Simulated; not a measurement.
# Si₂GeH (doublet): one geometry, many settings at a displaced geometry (v2)

What do other methods and options give for Si₂GeH (doublet) at this geometry, and how long do they take?

Program: an electronic-structure code, Gaussian basis. Level of theory: the settings change from run to run. These are calculated values, not measurements.

18 further runs of the same task are left out: 9 that didn't finish, 9 set aside as unsound or not needed. Runs told in other sessions of the task aren't counted.

### 1 The geometry

The geometry is a PBE0/def2-TZVP stationary point (not a proven minimum) with its atoms shifted at random (size 0.100 Å). No spin-orbit coupling is included. The filled d shell of Ge may be among the frozen orbitals whatever the setting's name suggests.

4 atoms, charge 0, spin multiplicity 2.

Atoms are counted from 1 here; the program's logs count them from 0.

Bond lengths: Ge1–Si2 2.209 Å, Ge1–Si3 2.446 Å, Si2–Si3 2.355 Å, Si2–H4 1.433 Å. Angles: Si2–Ge1–Si3 60.5°, Ge1–Si2–Si3 64.7°, Ge1–Si2–H4 164.5°, Si3–Si2–H4 125.9°, Ge1–Si3–Si2 54.7°.

### 2 BCCD on ROHF/cc-pVDZ

in.yaml reads:

```yaml
crystal:
  periodic: [false, false, false]
  atoms:
    - {symbol: Ge, position_ang: [0.054803, -0.009096, 0.891035]}
    - {symbol: Si, position_ang: [-0.110072, 1.143441, -0.985832]}
    - {symbol: Si, position_ang: [-0.033451, -1.195688, -1.245855]}
    - {symbol: H, position_ang: [0.049657, 2.111333, -2.030649]}
basis:
  gaussian: {orbitals: cc-pVDZ}
magnetization: {spin_polarized: false, initial_magnetization: 1}
correlation: {method: bccd, electrons: outside_noble_gas}
```

Run with:

```
$ dft run in.yaml --threads 1 --pin off --events-out ev --progress --plain --max-ram 2393MiB
```

The program printed:

```text
Functional definition: HF
  name "HF"
  cite "Fock, Z. Phys. 61, 126 (1930) doi:10.1007/BF01340294"
  parent pbe
  exchange = exact_x
  correlation = 0
741 factors; integrals over basis functions are off by at most 9.6e-4 eV
mean field evaluation 1: about -72209.8192 eV, gradient 8.4e0 eV
mean field evaluation 2: about -72209.8264 eV, gradient 8.4e0 eV
mean field evaluation 4: about -72210.3774 eV, gradient 1.7e0 eV
mean field evaluation 8: about -72210.4063 eV, gradient 1.2e-1 eV
mean field evaluation 16: about -72210.3881 eV, gradient 4.0e-1 eV
mean field evaluation 32: about -72210.4064 eV, gradient 3.4e-4 eV
mean field evaluation 64: about -72210.4063 eV, gradient 1.0e-1 eV
mean field evaluation 96: about -72209.8042 eV, gradient 7.4e-4 eV
mean field evaluation 128: about -72208.1717 eV, gradient 3.6e0 eV
mean field evaluation 160: about -72209.8042 eV, gradient 3.1e-3 eV
mean field evaluation 192: about -72207.9799 eV, gradient 1.8e0 eV
mean field evaluation 224: about -72207.6449 eV, gradient 1.3e-1 eV
mean field -72210.40639672 eV, -2653.6834891080 hartree, gradient 9.9e-6 eV, S^2 0.750000; 13 other end points of the search recorded, 0 dependent functions left out
mean field evaluation 256: about -72210.5738 eV, gradient 1.7e-3 eV
mean field evaluation 288: about -72210.5627 eV, gradient 5.4e-1 eV
determinant -72210.40639672 eV, -2653.6834891080 hartree, with singles and doubles -72218.17688342 eV, -2653.9690492272 hartree
determinant -72209.80418891 eV, -2653.6613583793 hartree, with singles and doubles -72217.56872678 eV, -2653.9466998829 hartree
determinant -72209.48214576 eV, -2653.6495235117 hartree, with singles and doubles -72216.92991776 eV, -2653.9232240844 hartree
determinant -72207.86611462 eV, -2653.5901354626 hartree, with singles and doubles -72215.86243096 eV, -2653.8839946683 hartree
determinant -72207.64514778 eV, -2653.5820150813 hartree, with singles and doubles -72215.65298416 eV, -2653.8762976404 hartree
24 core orbitals not correlated: weight in the atoms' cores, before any rotation towards them, 1.000 or more for the frozen orbitals, at most 0.000 for the correlated occupied ones
reference -72210.40639672 eV, -2653.6834891080 hartree; 7, 6 occupied and 37, 38 virtual orbitals, 741 factors
second order -6.90065175 eV of doubles, -0.08093486 eV of singles
cycle   1  -7.75709373 eV  change    1.3e-2 eV  update   8.9e-3
cycle   2  -7.76141637 eV  change   -4.3e-3 eV  update   5.5e-3
cycle   3  -7.75971782 eV  change    1.7e-3 eV  update   4.9e-3
cycle   4  -7.75801062 eV  change    1.7e-3 eV  update   4.2e-3
cycle   5  -7.76211121 eV  change   -4.1e-3 eV  update   3.2e-3
cycle   6  -7.76037548 eV  change    1.7e-3 eV  update   1.9e-3
cycle   7  -7.75933573 eV  change    1.0e-3 eV  update   1.0e-3
cycle   8  -7.75969629 eV  change   -3.6e-4 eV  update   5.6e-4
cycle   9  -7.75969924 eV  change   -3.0e-6 eV  update   3.2e-4
cycle  10  -7.75949777 eV  change    2.0e-4 eV  update   1.8e-4
cycle  11  -7.75966771 eV  change   -1.7e-4 eV  update   1.1e-4
cycle  12  -7.75962583 eV  change    4.2e-5 eV  update   6.5e-5
cycle  13  -7.75958789 eV  change    3.8e-5 eV  update   3.9e-5
cycle  14  -7.75961738 eV  change   -2.9e-5 eV  update   2.3e-5
cycle  15  -7.75961152 eV  change    5.9e-6 eV  update   1.3e-5
Total energy: -72218.16600824 eV, -2653.9686495718 hartree
```

Run time: 24 s. Hardware: 1 thread of Arm Neoverse V1, shared host.

From the report: correlation -7.7596 eV; largest double amplitude 0.05.

### 3 CISD/6-31G

Changes to in.yaml since step 2:

```diff
@@ -8,4 +8,4 @@
 basis:
-  gaussian: {orbitals: cc-pVDZ}
+  gaussian: {orbitals: 6-31G}
 magnetization: {spin_polarized: false, initial_magnetization: 1}
-correlation: {method: bccd, electrons: outside_noble_gas}
+correlation: {active_space: {ras: {orbitals: [11, 1, 26], electrons: 23, max_holes: 2, max_particles: 2}, fixed_orbitals: true}}
```

Launched as before.

The program printed:

```text
Functional definition: HF
  name "HF"
  cite "Fock, Z. Phys. 61, 126 (1930) doi:10.1007/BF01340294"
  parent pbe
  exchange = exact_x
  correlation = 0
562 factors; integrals over basis functions are off by at most 1.7e-4 eV
mean field evaluation 1: about -72198.9734 eV, gradient 6.9e0 eV
mean field evaluation 2: about -72198.9790 eV, gradient 6.9e0 eV
mean field evaluation 4: about -72199.3596 eV, gradient 1.6e0 eV
mean field evaluation 8: about -72199.3898 eV, gradient 2.4e-1 eV
mean field evaluation 16: about -72199.2371 eV, gradient 1.1e0 eV
mean field evaluation 32: about -72198.5012 eV, gradient 2.8e0 eV
mean field -72199.39132484 eV, -2653.2786926827 hartree, gradient 2.8e-6 eV, S^2 0.750000; 8 other end points of the search recorded, 0 dependent functions left out
reference -72199.39132484 eV, -2653.2786926827 hartree; 31, 30 occupied and 26, 27 virtual orbitals, 562 factors
state -72207.01827486 eV, -2653.5589779262 hartree
Total energy: -72207.01827486 eV, -2653.5589779262 hartree
```

Wall time 30 s (1 thread of Arm Neoverse V1, shared host).

From the report: 210,534 determinants.

### 4 CCSD(T) on UHF/cc-pVDZ

in.yaml reads:

```yaml
crystal:
  periodic: [false, false, false]
  atoms:
    - {symbol: Ge, position_ang: [0.054803, -0.009096, 0.891035]}
    - {symbol: Si, position_ang: [-0.110072, 1.143441, -0.985832]}
    - {symbol: Si, position_ang: [-0.033451, -1.195688, -1.245855]}
    - {symbol: H, position_ang: [0.049657, 2.111333, -2.030649]}
basis:
  gaussian: {orbitals: cc-pVDZ}
magnetization: {spin_polarized: true, initial_magnetization: 1}
correlation: {method: ccsd_t, electrons: outside_noble_gas, diis_vectors: 2}
scf: {omitted_lower_state_checks: [cluster_reference]}
```

Same command.

The program printed:

```text
Functional definition: HF
  name "HF"
  cite "Fock, Z. Phys. 61, 126 (1930) doi:10.1007/BF01340294"
  parent pbe
  exchange = exact_x
  correlation = 0
these checks for a lower state are left out or cut short: cluster_reference
741 factors; integrals over basis functions are off by at most 9.6e-4 eV
mean field evaluation 1: about -72209.8201 eV, gradient 6.7e0 eV
mean field evaluation 2: about -72209.8273 eV, gradient 6.7e0 eV
mean field evaluation 4: about -72210.5332 eV, gradient 1.1e0 eV
mean field evaluation 8: about -72210.5700 eV, gradient 3.7e-1 eV
mean field evaluation 16: about -72210.4316 eV, gradient 8.8e-1 eV
mean field evaluation 32: about -72209.8372 eV, gradient 3.6e0 eV
mean field -72210.57378526 eV, -2653.6896405234 hartree, gradient 6.6e-6 eV, S^2 0.790825; 10 other end points of the search recorded, 0 dependent functions left out
24 core orbitals not correlated: weight in the atoms' cores, before any rotation towards them, 1.000 or more for the frozen orbitals, at most 0.000 for the correlated occupied ones
reference -72210.57378526 eV, -2653.6896405234 hartree; 7, 6 occupied and 37, 38 virtual orbitals, 741 factors
second order -6.71055094 eV of doubles, -0.00000000 eV of singles
cycle   1  -7.19877590 eV  change   -4.9e-1 eV  update   1.0e-1
cycle   2  -7.53600343 eV  change   -3.4e-1 eV  update   3.7e-2
cycle   3  -7.60528816 eV  change   -6.9e-2 eV  update   1.9e-2
cycle   4  -7.61210975 eV  change   -6.8e-3 eV  update   1.0e-2
cycle   5  -7.61212547 eV  change   -1.6e-5 eV  update   8.3e-3
cycle   6  -7.61282548 eV  change   -7.0e-4 eV  update   6.6e-3
cycle   7  -7.61196356 eV  change    8.6e-4 eV  update   5.6e-3
cycle   8  -7.61448950 eV  change   -2.5e-3 eV  update   3.9e-3
cycle   9  -7.61541435 eV  change   -9.2e-4 eV  update   2.7e-3
cycle  10  -7.61688244 eV  change   -1.5e-3 eV  update   1.7e-3
cycle  11  -7.61649124 eV  change    3.9e-4 eV  update   9.3e-4
cycle  12  -7.61667619 eV  change   -1.8e-4 eV  update   6.8e-4
cycle  13  -7.61655694 eV  change    1.2e-4 eV  update   5.0e-4
cycle  14  -7.61650664 eV  change    5.0e-5 eV  update   4.3e-4
cycle  15  -7.61631729 eV  change    1.9e-4 eV  update   3.6e-4
cycle  16  -7.61627734 eV  change    4.0e-5 eV  update   2.6e-4
cycle  17  -7.61617993 eV  change    9.7e-5 eV  update   2.2e-4
cycle  18  -7.61610490 eV  change    7.5e-5 eV  update   1.8e-4
cycle  19  -7.61598220 eV  change    1.2e-4 eV  update   1.4e-4
cycle  20  -7.61598914 eV  change   -6.9e-6 eV  update   8.1e-5
cycle  21  -7.61595052 eV  change    3.9e-5 eV  update   6.4e-5
cycle  22  -7.61594673 eV  change    3.8e-6 eV  update   4.6e-5
cycle  23  -7.61595183 eV  change   -5.1e-6 eV  update   3.6e-5
cycle  24  -7.61596900 eV  change   -1.7e-5 eV  update   2.3e-5
cycle  25  -7.61596726 eV  change    1.7e-6 eV  update   8.7e-6
perturbative correction -0.47825142 eV, -0.0175754156 hartree
Total energy: -72218.66800395 eV, -2653.9870975737 hartree
Checks for a lower state left out: cluster_reference
```

Run time: 9 s. Hardware: 1 thread of Arm Neoverse V1, shared host.

From the report: ⟨S²⟩ of the determinant 0.791 (pure doublet: 0.75); correlation -8.0942 eV; T1 0.039; largest double amplitude 0.08.

### 5 BCCD(T) on ROHF/cc-pVDZ

Changes to in.yaml since step 4:

```diff
@@ -9,4 +9,4 @@
   gaussian: {orbitals: cc-pVDZ}
-magnetization: {spin_polarized: true, initial_magnetization: 1}
-correlation: {method: ccsd_t, electrons: outside_noble_gas, diis_vectors: 2}
-scf: {omitted_lower_state_checks: [cluster_reference]}
+magnetization: {spin_polarized: false, initial_magnetization: 1}
+correlation: {method: bccd_t, electrons: outside_noble_gas}
+accuracy: high
```

Same command.

The program printed:

```text
Functional definition: HF
  name "HF"
  cite "Fock, Z. Phys. 61, 126 (1930) doi:10.1007/BF01340294"
  parent pbe
  exchange = exact_x
  correlation = 0
1434 factors; integrals over basis functions are off by at most 4.4e-9 eV
mean field evaluation 1: about -72209.8057 eV, gradient 8.4e0 eV
mean field evaluation 2: about -72209.8250 eV, gradient 8.4e0 eV
mean field evaluation 4: about -72210.3782 eV, gradient 1.7e0 eV
mean field evaluation 8: about -72210.4064 eV, gradient 1.2e-1 eV
mean field evaluation 16: about -72210.4065 eV, gradient 1.6e-8 eV
mean field evaluation 32: about -72210.4065 eV, gradient 7.7e-3 eV
mean field evaluation 64: about -72209.7897 eV, gradient 3.5e0 eV
mean field evaluation 96: about -72209.8064 eV, gradient 3.6e-1 eV
mean field evaluation 128: about -72209.4830 eV, gradient 3.7e-1 eV
mean field evaluation 160: about -72209.7955 eV, gradient 1.4e0 eV
mean field evaluation 192: about -72209.5159 eV, gradient 1.5e-1 eV
mean field evaluation 224: about -72207.8662 eV, gradient 2.9e-4 eV
mean field evaluation 256: about -72209.4648 eV, gradient 1.5e-1 eV
mean field -72210.40648979 eV, -2653.6834925282 hartree, gradient 1.8e-8 eV, S^2 0.750000; 13 other end points of the search recorded, 0 dependent functions left out
mean field evaluation 288: about -72210.5724 eV, gradient 1.4e-1 eV
mean field evaluation 320: about -72210.5414 eV, gradient 6.0e-1 eV
determinant -72210.40648979 eV, -2653.6834925282 hartree, with singles and doubles -72218.17697933 eV, -2653.9690527520 hartree
determinant -72209.80427649 eV, -2653.6613615979 hartree, with singles and doubles -72217.56881815 eV, -2653.9467032409 hartree
determinant -72209.48223749 eV, -2653.6495268827 hartree, with singles and doubles -72216.93000716 eV, -2653.9232273699 hartree
determinant -72207.86622157 eV, -2653.5901393929 hartree, with singles and doubles -72215.86253578 eV, -2653.8839985201 hartree
determinant -72207.64524432 eV, -2653.5820186288 hartree, with singles and doubles -72215.65308572 eV, -2653.8763013725 hartree
24 core orbitals not correlated: weight in the atoms' cores, before any rotation towards them, 1.000 or more for the frozen orbitals, at most 0.000 for the correlated occupied ones
reference -72210.40648979 eV, -2653.6834925282 hartree; 7, 6 occupied and 37, 38 virtual orbitals, 1434 factors
second order -6.90069058 eV of doubles, -0.08093485 eV of singles
cycle   1  -7.75709635 eV  change    1.3e-2 eV  update   8.9e-3
cycle   2  -7.76141895 eV  change   -4.3e-3 eV  update   5.5e-3
cycle   3  -7.75972018 eV  change    1.7e-3 eV  update   4.9e-3
cycle   4  -7.75801346 eV  change    1.7e-3 eV  update   4.2e-3
cycle   5  -7.76211319 eV  change   -4.1e-3 eV  update   3.2e-3
cycle   6  -7.76037792 eV  change    1.7e-3 eV  update   1.9e-3
cycle   7  -7.75933831 eV  change    1.0e-3 eV  update   1.0e-3
cycle   8  -7.75969843 eV  change   -3.6e-4 eV  update   5.6e-4
cycle   9  -7.75970160 eV  change   -3.2e-6 eV  update   3.2e-4
cycle  10  -7.75949991 eV  change    2.0e-4 eV  update   1.8e-4
cycle  11  -7.75967007 eV  change   -1.7e-4 eV  update   1.1e-4
cycle  12  -7.75962852 eV  change    4.2e-5 eV  update   6.5e-5
cycle  13  -7.75959007 eV  change    3.8e-5 eV  update   3.9e-5
cycle  14  -7.75961962 eV  change   -3.0e-5 eV  update   2.3e-5
cycle  15  -7.75961387 eV  change    5.7e-6 eV  update   1.3e-5
cycle  16  -7.75962082 eV  change   -6.9e-6 eV  update   7.7e-6
cycle  17  -7.75961853 eV  change    2.3e-6 eV  update   3.4e-6
cycle  18  -7.75961652 eV  change    2.0e-6 eV  update   1.6e-6
cycle  19  -7.75961675 eV  change   -2.4e-7 eV  update   8.3e-7
cycle  20  -7.75961671 eV  change    3.9e-8 eV  update   4.2e-7
cycle  21  -7.75961683 eV  change   -1.1e-7 eV  update   2.2e-7
cycle  22  -7.75961695 eV  change   -1.2e-7 eV  update   1.2e-7
cycle  23  -7.75961695 eV  change   -3.4e-9 eV  update   8.5e-8
cycle  24  -7.75961694 eV  change    1.3e-8 eV  update   5.9e-8
cycle  25  -7.75961695 eV  change   -7.4e-9 eV  update   4.5e-8
cycle  26  -7.75961684 eV  change    1.1e-7 eV  update   1.3e-7
cycle  27  -7.75961685 eV  change   -8.6e-9 eV  update   5.0e-8
cycle  28  -7.75961684 eV  change    9.0e-9 eV  update   2.6e-8
cycle  29  -7.75961684 eV  change   -2.0e-9 eV  update   1.9e-8
cycle  30  -7.75961684 eV  change  -7.2e-10 eV  update   1.4e-8
cycle  31  -7.75961684 eV  change   -2.3e-9 eV  update   8.9e-9
cycle  32  -7.75961685 eV  change   -4.3e-9 eV  update   5.2e-9
cycle  33  -7.75961685 eV  change   -1.7e-9 eV  update   2.4e-9
cycle  34  -7.75961685 eV  change   8.8e-10 eV  update   1.3e-9
perturbative correction -0.51045920 eV, -0.0187590296 hartree
Total energy: -72218.67656584 eV, -2653.9874122173 hartree
```

Wall time 40 s (1 thread of Arm Neoverse V1, shared host); peak memory 0.34 GiB.

From the report: correlation -8.2701 eV; largest double amplitude 0.05.

### 6 CCSD on UHF/6-31G

Changes to in.yaml since step 5:

```diff
@@ -8,5 +8,5 @@
 basis:
-  gaussian: {orbitals: cc-pVDZ}
-magnetization: {spin_polarized: false, initial_magnetization: 1}
-correlation: {method: bccd_t, electrons: outside_noble_gas}
-accuracy: high
+  gaussian: {orbitals: 6-31G}
+magnetization: {spin_polarized: true, initial_magnetization: 1}
+correlation: {method: ccsd, electrons: valence}
+output: {forces: true}
```

Same command.

The program printed:

```text
Functional definition: HF
  name "HF"
  cite "Fock, Z. Phys. 61, 126 (1930) doi:10.1007/BF01340294"
  parent pbe
  exchange = exact_x
  correlation = 0
562 factors; integrals over basis functions are off by at most 1.7e-4 eV
mean field evaluation 1: about -72198.9768 eV, gradient 5.4e0 eV
mean field evaluation 2: about -72198.9825 eV, gradient 5.4e0 eV
mean field evaluation 4: about -72199.4617 eV, gradient 1.2e0 eV
mean field evaluation 8: about -72199.4935 eV, gradient 1.9e-1 eV
mean field evaluation 16: about -72199.5269 eV, gradient 7.0e-4 eV
mean field evaluation 32: about -72199.5191 eV, gradient 8.2e-2 eV
mean field evaluation 64: about -72199.3413 eV, gradient 1.4e0 eV
mean field evaluation 96: about -72199.1904 eV, gradient 4.4e-1 eV
mean field evaluation 128: about -72198.1457 eV, gradient 1.3e0 eV
mean field evaluation 160: about -72198.3584 eV, gradient 7.2e-1 eV
mean field evaluation 192: about -72197.8188 eV, gradient 6.2e-2 eV
mean field evaluation 224: about -72197.3240 eV, gradient 7.5e-2 eV
mean field evaluation 256: about -72197.8938 eV, gradient 6.5e-1 eV
mean field evaluation 288: about -72197.8169 eV, gradient 8.6e-4 eV
mean field evaluation 320: about -72198.3189 eV, gradient 4.5e-2 eV
mean field -72199.52687948 eV, -2653.2836742237 hartree, gradient 4.5e-6 eV, S^2 0.825055; 20 other end points of the search recorded, 0 dependent functions left out
determinant -72199.52687948 eV, -2653.2836742237 hartree, with singles and doubles -72208.05029815 eV, -2653.5969040827 hartree
determinant -72199.07551363 eV, -2653.2670868349 hartree, with singles and doubles -72207.63221558 eV, -2653.5815398316 hartree
determinant -72198.46238653 eV, -2653.2445548296 hartree, with singles and doubles -72206.60360760 eV, -2653.5437391856 hartree
determinant -72198.32865402 eV, -2653.2396402503 hartree, with singles and doubles -72206.14184775 eV, -2653.5267698239 hartree
determinant -72198.27127589 eV, -2653.2375316431 hartree, with singles and doubles -72206.09834212 eV, -2653.5251710216 hartree
determinant -72197.88725359 eV, -2653.2234190837 hartree, with singles and doubles -72205.97745984 eV, -2653.5207286796 hartree
determinant -72197.82066288 eV, -2653.2209719204 hartree, with singles and doubles -72206.09798696 eV, -2653.5251579696 hartree
determinant -72197.81692276 eV, -2653.2208344736 hartree, with singles and doubles -72205.89246708 eV, -2653.5176052533 hartree
determinant -72197.75399844 eV, -2653.2185220473 hartree, with singles and doubles -72206.00003373 eV, -2653.5215582548 hartree
determinant -72197.32575996 eV, -2653.2027845733 hartree, with singles and doubles -72205.71457929 eV, -2653.5110679977 hartree
determinant -72199.52687948 eV, -2653.2836742237 hartree, with singles and doubles -72208.06835445 eV, -2653.5975676394 hartree
determinant -72199.07551363 eV, -2653.2670868349 hartree, with singles and doubles -72207.63105568 eV, -2653.5814972059 hartree
19 core orbitals not correlated: weight in the atoms' cores, before any rotation towards them, 1.000 or more for the frozen orbitals, at most 0.000 for the correlated occupied ones
reference -72199.52687948 eV, -2653.2836742237 hartree; 12, 11 occupied and 26, 27 virtual orbitals, 562 factors
second order -8.19007456 eV of doubles, -0.00000000 eV of singles
cycle   1  -8.54147522 eV  change   -2.4e-7 eV  update   4.3e-6
cycle   2  -8.54147462 eV  change    6.0e-7 eV  update   3.3e-6
cycle   3  -8.54147507 eV  change   -4.5e-7 eV  update   1.9e-6
cycle   4  -8.54147591 eV  change   -8.4e-7 eV  update   8.9e-7
cycle   5  -8.54147591 eV  change    2.0e-9 eV  update   4.9e-7
cycle   6  -8.54147567 eV  change    2.4e-7 eV  update   3.5e-7
cycle   7  -8.54147538 eV  change    2.9e-7 eV  update   2.6e-7
cycle   8  -8.54147520 eV  change    1.8e-7 eV  update   2.2e-7
the calculation of the forces begins
Total energy: -72208.06835468 eV, -2653.5975676478 hartree
Atom 0 at     0.054803    -0.009096     0.891035 Å, force     0.084031    -0.217624     1.888602 eV/Å
Atom 1 at    -0.110072     1.143441    -0.985832 Å, force    -0.143255     0.488763     0.014510 eV/Å
Atom 2 at    -0.033451    -1.195688    -1.245855 Å, force    -0.023603    -1.416454    -0.841212 eV/Å
Atom 3 at     0.049657     2.111333    -2.030649 Å, force     0.082827     1.145315    -1.061900 eV/Å
Dipole moment:     0.022462     0.220168     0.056872 e Å
```

Wall time 33 s (1 thread of Arm Neoverse V1, shared host).

From the report: ⟨S²⟩ of the determinant 0.825 (pure doublet: 0.75); correlation -8.5415 eV; T1 0.049; largest double amplitude 0.10.

### 7 The runs in one table

Where basis and cores are those of an earlier RCCSDT(Q)/cc-pVDZ run (-72218.7588 eV), and the records show the same count of frozen orbitals and kind of state, the miss against it is given; a blank cell means that this couldn't be shown.

| level | correlated | functions | energy (eV) | from RCCSDT(Q) (meV) | time |
| --- | --- | --- | --- | --- | --- |
| BCCD on ROHF/cc-pVDZ | outside noble gas | 68 | -72218.1660 | 592.8 | 24 s |
| CISD/6-31G | valence | 57 | -72207.0183 |  | 30 s |
| CCSD(T) on UHF/cc-pVDZ | outside noble gas | 68 | -72218.6680 | 90.8 | 9 s |
| BCCD(T) on ROHF/cc-pVDZ | outside noble gas | 68 | -72218.6766 | 82.3 | 40 s |
| CCSD on UHF/6-31G | valence | 57 | -72208.0684 |  | 33 s |

### 8 Outcome

```
quantity                          value
    runs                              5
quickest    CCSD(T) on UHF/cc-pVDZ, 9 s
 slowest  BCCD(T) on ROHF/cc-pVDZ, 40 s
```

**Reading.** Total energies in different bases, with other cores or another treatment of relativity can't be set against each other. «valence» and «outside noble gas» are the program's key words; the logs give how many orbitals each freezes, and for Ga to Kr the 3d shell needn't follow the word's plain sense. BCCD(T) on ROHF/cc-pVDZ took 4 times as long as CCSD(T) on UHF/cc-pVDZ; the jobs differ in more than the method. Among the correlated runs with a miss given, it spans +82 to +593 meV.
